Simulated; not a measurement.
The system is ZrIn3.

```
CELL_PARAMETERS angstrom
-2.13152 2.13152 4.93511
2.13152 -2.13152 4.93511
2.13152 2.13152 -4.93511
ATOMIC_POSITIONS crystal
In 0.50000 0.50000 0.00000
In 0.75000 0.25000 0.50000
In 0.25000 0.75000 0.50000
Zr 0.00000 0.00000 0.00000
```

The cell comes from a database or a generator and needn't be the stable form of this composition.

| Item | Value |
| --- | --- |
| Program | unnamed code |
| Task | single point |
| Functional | PBE |
| Potentials or basis | built-in PAW |
| Cutoff | 420 eV (not typed: the program's choice for these potentials) |
| k mesh | 9 × 9 × 9 |
| Occupations | fermi-dirac, width 0.05 eV |
| Spin | no spin polarisation |

On this cell: pressure 1.6 GPa; largest force under 0.003 eV/Å; band gap on the k mesh none (metal or under the smearing width).

The same run follows on a disturbed copy (atoms moved at random, drawn with an rms of 0.05 Å):

```
CELL_PARAMETERS angstrom
-2.13152 2.13152 4.93511
2.13152 -2.13152 4.93511
2.13152 2.13152 -4.93511
ATOMIC_POSITIONS crystal
In 0.51082 0.49245 0.00158
In 0.75601 0.25040 0.50703
In 0.24172 0.74750 0.48889
Zr 0.99689 0.00207 0.99950
```

Task: What changes?

Result: The energy (extrapolated to zero smearing) moves by +6.3 meV/atom; pressure 1.8 GPa; largest force 0.458 eV/Å; band gap on the k mesh none (metal or under the smearing width).

Forces on the atoms (eV/Å):
```
In   0.289 -0.354 -0.037
In  -0.073 -0.258  0.029
In   0.057  0.299  0.014
Zr  -0.273  0.313 -0.006
```

Stress tensor (GPa, compression positive):
```
 1.86 -0.08 -0.06
-0.08  1.80  0.24
-0.06  0.24  1.60
```

Cost: of two timed runs behind this (PBE single point; inputs of 4 atoms), the shorter took 5.1 s of wall time and the longer 40 s, on 2 threads of Arm Neoverse V2. Launch command: `dft run input.yaml --threads 2 --pin off --max-ram 5120MiB --backend cpu --events-out ev --progress --plain --runs-dir out`. The hosts were shared, and the program was a development build.
